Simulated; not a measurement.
# GeF₂+ (quartet): one geometry, many settings

What do other methods and options give for GeF₂+ (quartet) at this geometry, and how long do they take?

Program: an electronic-structure code, Gaussian basis. Level of theory: the settings change from run to run. These are calculated values, not measurements.

28 further runs of the same task are left out: 5 for a known fault of the program, 7 that didn't finish, 16 set aside as unsound or not needed. Runs told in other sessions of the task aren't counted.

### Step 1. The system

The geometry is a PBE0/def2-TZVP stationary point (not a proven minimum) of the parent state, kept for this charge and spin. No spin-orbit coupling is included. The filled d shell of Ge may be among the frozen orbitals whatever the setting's name suggests.

3 atoms, charge 1, spin multiplicity 4.

Atoms are counted from 1 here; the program's logs count them from 0.

Bond lengths: Ge1–F2 1.738 Å, Ge1–F3 1.738 Å. Angles: F2–Ge1–F3 113.8°.

### Step 2. NEVPT2(9,8)/STO-3G

in.yaml

```yaml
crystal:
  periodic: [false, false, false]
  atoms:
    - {symbol: Ge, position_ang: [0.000000, -0.325890, 0.000000]}
    - {symbol: F, position_ang: [0.000000, 0.623017, -1.456249]}
    - {symbol: F, position_ang: [0.000000, 0.623017, 1.456249]}
basis:
  gaussian: {orbitals: STO-3G, fitting: {mean_field: def2-universal-jkfit}}
total_charge: 1
magnetization: {spin_polarized: false, initial_magnetization: 3}
correlation: {method: sc_nevpt2, electrons: valence, active_space: {window: {electrons: 9, orbitals: 8}}}
scf: {lower_state_search: light}
```

Command:

```bash
dft run in.yaml --threads 1 --pin off --events-out ev --progress --plain --max-ram 2393MiB
```

Output:

```text
Functional definition: HF
  name "HF"
  cite "Fock, Z. Phys. 61, 126 (1930) doi:10.1007/BF01340294"
  parent pbe
  exchange = exact_x
  correlation = 0
420 factors; integrals over basis functions are off by at most 1.6e-2 eV
mean field evaluation 1: about -61143.8258 eV, gradient 3.6e1 eV
mean field evaluation 2: about -61144.9170 eV, gradient 4.3e1 eV
mean field evaluation 4: about -61154.5123 eV, gradient 5.8e0 eV
mean field evaluation 8: about -61154.7649 eV, gradient 1.8e-2 eV
mean field evaluation 16: about -61155.5088 eV, gradient 3.3e0 eV
mean field evaluation 32: about -61149.9087 eV, gradient 9.3e0 eV
mean field evaluation 64: about -61151.3538 eV, gradient 1.3e0 eV
mean field evaluation 96: about -61156.1602 eV, gradient 1.3e-2 eV
mean field evaluation 128: about -61155.2925 eV, gradient 3.1e-2 eV
mean field evaluation 160: about -61151.9602 eV, gradient 6.2e-1 eV
mean field evaluation 192: about -61154.7486 eV, gradient 1.7e0 eV
mean field -61156.16025991 eV, -2247.4474364175 hartree, gradient 1.8e-6 eV, S^2 3.750000; 21 other end points of the search recorded, 0 dependent functions left out
reference -61155.19493651 eV, -2247.4119614367 hartree; 26, 23 occupied and 2, 5 virtual orbitals, 420 factors
state -61157.73583877 eV, -2247.5053378724 hartree
state -61157.73583877 eV, -2247.5053378724 hartree; corrected -61157.95582458 eV, -2247.5134222019 hartree
state -61157.62183888 eV, -2247.5011484538 hartree
state -61157.62183888 eV, -2247.5011484538 hartree; corrected -61157.84565021 eV, -2247.5093733684 hartree
state -61157.73583877 eV, -2247.5053378724 hartree; corrected -61157.95582458 eV, -2247.5134222019 hartree
Total energy: -61157.95582458 eV, -2247.5134222019 hartree
```

Wall time 21 s (1 thread of Arm Neoverse V2, shared host).

From the report: 444 determinants; active occupations 1.96, 1.91, 1.85, 1.11, 1.04, 1.00, 0.08, 0.05.

### Step 3. CCSD/6-31G

in.yaml

```yaml
crystal:
  periodic: [false, false, false]
  atoms:
    - {symbol: Ge, position_ang: [0.000000, -0.325890, 0.000000]}
    - {symbol: F, position_ang: [0.000000, 0.623017, -1.456249]}
    - {symbol: F, position_ang: [0.000000, 0.623017, 1.456249]}
basis:
  gaussian: {orbitals: 6-31G}
total_charge: 1
magnetization: {spin_polarized: true, initial_magnetization: 3}
hamiltonian: {xc: {name: r2SCAN}}
correlation: {method: ccsd, electrons: outside_noble_gas, diis_vectors: 2}
scf: {omitted_lower_state_checks: [cluster_reference]}
```

The command is unchanged.

Output, shortened:

```text
Functional definition: r2SCAN
  name "r2SCAN"
  cite "Furness, Kaplan, Ning, Perdew & Sun, J. Phys. Chem. Lett. 11, 8208 (2020) doi:10.1021/acs.jpclett.0c02405"
  cite "Furness, Kaplan, Ning, Perdew & Sun, J. Phys. Chem. Lett. 11, 9248 (2020) doi:10.1021/acs.jpclett.0c03077"
  parent r2scan
[...]
410 factors; integrals over basis functions are off by at most 5.9e-4 eV
[...]
mean field -61923.21044153 eV, -2275.6360106667 hartree, gradient 2.0e-6 eV, S^2 3.753468; 15 other end points of the search recorded, 0 dependent functions left out
16 core orbitals not correlated, not the lowest: weight in the atoms' cores, before any rotation towards them, 0.523 or more for the frozen orbitals, at most 0.473 for the correlated occupied ones
reference -61858.49766957 eV, -2273.2578601611 hartree; 10, 7 occupied and 21, 24 virtual orbitals, 410 factors
second order -9.30695687 eV of doubles, -0.58525837 eV of singles
cycle   1  -7.85598984 eV  change    -1.5e0 eV  update   6.7e-2
[...]
cycle  22  -8.79104163 eV  change   -5.2e-7 eV  update   3.8e-6
WARN: these amplitudes may be one of several solutions (largest doubles amplitude 0.14, level shift 21.12 eV)
Total energy: -61867.28871120 eV, -2273.5809249823 hartree
Checks for a lower state left out: cluster_reference
```

It took 43 s on 1 thread of Arm Neoverse V2, shared host.

From the report: ⟨S²⟩ of the determinant 3.753 (pure quartet: 3.75); correlation -8.7910 eV; T1 0.013; largest double amplitude 0.14. The orbitals are Kohn-Sham ones, so correlation energy and T1 don't compare with those on Hartree-Fock orbitals. The report flags that the cluster equations may have other roots.

### Step 4. NEVPT2(3,8)/cc-pVDZ

in.yaml

```yaml
crystal:
  periodic: [false, false, false]
  atoms:
    - {symbol: Ge, position_ang: [0.000000, -0.325890, 0.000000]}
    - {symbol: F, position_ang: [0.000000, 0.623017, -1.456249]}
    - {symbol: F, position_ang: [0.000000, 0.623017, 1.456249]}
basis:
  gaussian: {orbitals: cc-pVDZ}
total_charge: 1
magnetization: {spin_polarized: false, initial_magnetization: 3}
correlation: {method: sc_nevpt2, electrons: outside_noble_gas, active_space: {window: {electrons: 3, orbitals: 8}}}
output: {forces: true}
```

The command is unchanged.

Output, shortened:

```text
Functional definition: HF
  name "HF"
  cite "Fock, Z. Phys. 61, 126 (1930) doi:10.1007/BF01340294"
  parent pbe
[...]
589 factors; integrals over basis functions are off by at most 5.7e-4 eV
[...]
mean field -61870.35457445 eV, -2273.6935933785 hartree, gradient 1.5e-6 eV, S^2 3.750000; 15 other end points of the search recorded, 0 dependent functions left out
reference -61868.74304087 eV, -2273.6343706119 hartree; 26, 23 occupied and 29, 32 virtual orbitals, 589 factors
state -61870.44130659 eV, -2273.6967807260 hartree
state -61870.44130659 eV, -2273.6967807260 hartree; corrected -61880.71842073 eV, -2274.0744577044 hartree
WARN: 1 active orbitals are nearly empty or full. The corrections depend on them more than the energy does, and are more stable in an active space without them
[...]
WARN: the results are in doubt because the forces break the atoms' symmetry
Total energy: -61880.71842073 eV, -2274.0744577044 hartree
Atom 0 at     0.000000    -0.325890     0.000000 Å, force     0.000000    -4.399277     7.214805 eV/Å
Atom 1 at     0.000000     0.623017    -1.456249 Å, force    -0.000000     4.550259    -6.614681 eV/Å
Atom 2 at     0.000000     0.623017     1.456249 Å, force    -0.000000    -0.150982    -0.600124 eV/Å
Dipole moment:    -0.000000    -0.224878    -0.750954 e Å
In doubt: the forces break the atoms' symmetry
```

Wall time 39 s (1 thread of Arm Neoverse V2, shared host).

From the report: 31 determinants; active occupations 1.00, 1.00, 1.00, 0.00, 0.00, 0.00, 0.00, 0.00. Mind the lines of doubt at the end of the log.

### Step 5. CCSD(T)/def2-SVP

in.yaml

```yaml
crystal:
  periodic: [false, false, false]
  atoms:
    - {symbol: Ge, position_ang: [0.000000, -0.325890, 0.000000]}
    - {symbol: F, position_ang: [0.000000, 0.623017, -1.456249]}
    - {symbol: F, position_ang: [0.000000, 0.623017, 1.456249]}
basis:
  gaussian: {orbitals: def2-SVP}
total_charge: 1
magnetization: {spin_polarized: true, initial_magnetization: 3}
hamiltonian: {xc: {name: B3LYP}}
correlation: {method: ccsd_t, electrons: valence}
output: {forces: true}
```

The command is unchanged.

Output, shortened:

```text
Functional definition: B3LYP
  name "B3LYP"
  cite "Stephens, Devlin, Chabalowski & Frisch, J. Phys. Chem. 98, 11623 (1994) doi:10.1021/j100096a001"
  cite "Becke, Phys. Rev. A 38, 3098 (1988) doi:10.1103/PhysRevA.38.3098"
  cite "Lee, Yang & Parr, Phys. Rev. B 37, 785 (1988) doi:10.1103/PhysRevB.37.785"
  cite "Vosko, Wilk & Nusair, Can. J. Phys. 58, 1200 (1980) doi:10.1139/p80-159"
[...]
571 factors; integrals over basis functions are off by at most 4.9e-4 eV
[...]
mean field -61925.48817751 eV, -2275.7197159201 hartree, gradient 1.7e-6 eV, S^2 3.754978; 8 other end points of the search recorded, 0 dependent functions left out
11 core orbitals not correlated: weight in the atoms' cores, before any rotation towards them, 1.000 or more for the frozen orbitals, at most 0.000 for the correlated occupied ones
reference -61856.82456620 eV, -2273.1963747464 hartree; 15, 12 occupied and 34, 37 virtual orbitals, 571 factors
second order -16.77261168 eV of doubles, -0.71649752 eV of singles
cycle   1  -14.97074092 eV  change    -2.3e0 eV  update   7.7e-2
[...]
cycle  30  -16.12945277 eV  change    2.0e-9 eV  update   1.9e-9
perturbative correction -0.61384904 eV, -0.0225585363 hartree
WARN: these amplitudes may be one of several solutions (largest doubles amplitude 0.11, level shift 20.28 eV)
[...]
Total energy: -61873.56786801 eV, -2273.8116797389 hartree
Atom 0 at     0.000000    -0.325890     0.000000 Å, force     0.000000    -3.887243    -0.000000 eV/Å
Atom 1 at     0.000000     0.623017    -1.456249 Å, force    -0.000000     1.943622    -2.384092 eV/Å
Atom 2 at     0.000000     0.623017     1.456249 Å, force    -0.000000     1.943622     2.384092 eV/Å
Dipole moment:    -0.000000    -0.195861     0.000000 e Å
```

It took 56 s on 1 thread of Arm Neoverse V2, shared host; peak memory 0.35 GiB.

From the report: ⟨S²⟩ of the determinant 3.755 (pure quartet: 3.75); correlation -16.7433 eV; T1 0.012; largest double amplitude 0.11. The orbitals are Kohn-Sham ones, so correlation energy and T1 don't compare with those on Hartree-Fock orbitals. The report flags that the cluster equations may have other roots.

### Step 6. The runs in one table

 † marks a result that the program doubts.

```
                                 level         correlated  functions  energy (eV)  time
                    NEVPT2(9,8)/STO-3G            valence         28  -61157.9558  21 s
     CCSD/6-31G (on r2SCAN orbitals) †  outside noble gas         47  -61867.2887  43 s
                 NEVPT2(3,8)/cc-pVDZ †  outside noble gas         55  -61880.7184  39 s
CCSD(T)/def2-SVP (on B3LYP orbitals) †            valence         60  -61873.5679  56 s
```

### Step 7. Outcome

| quantity | value |
| --- | --- |
| runs | 4 |
| quickest | NEVPT2(9,8)/STO-3G, 21 s |
| slowest | CCSD(T)/def2-SVP (on B3LYP orbitals) †, 56 s |

In words: Total energies in different bases, with other cores or another treatment of relativity can't be set against each other. «valence» and «outside noble gas» are the program's key words; the logs give how many orbitals each freezes, and for Ga to Kr the 3d shell needn't follow the word's plain sense. CCSD(T)/def2-SVP (on B3LYP orbitals) † took 3 times as long as NEVPT2(9,8)/STO-3G; the jobs differ in more than the method.
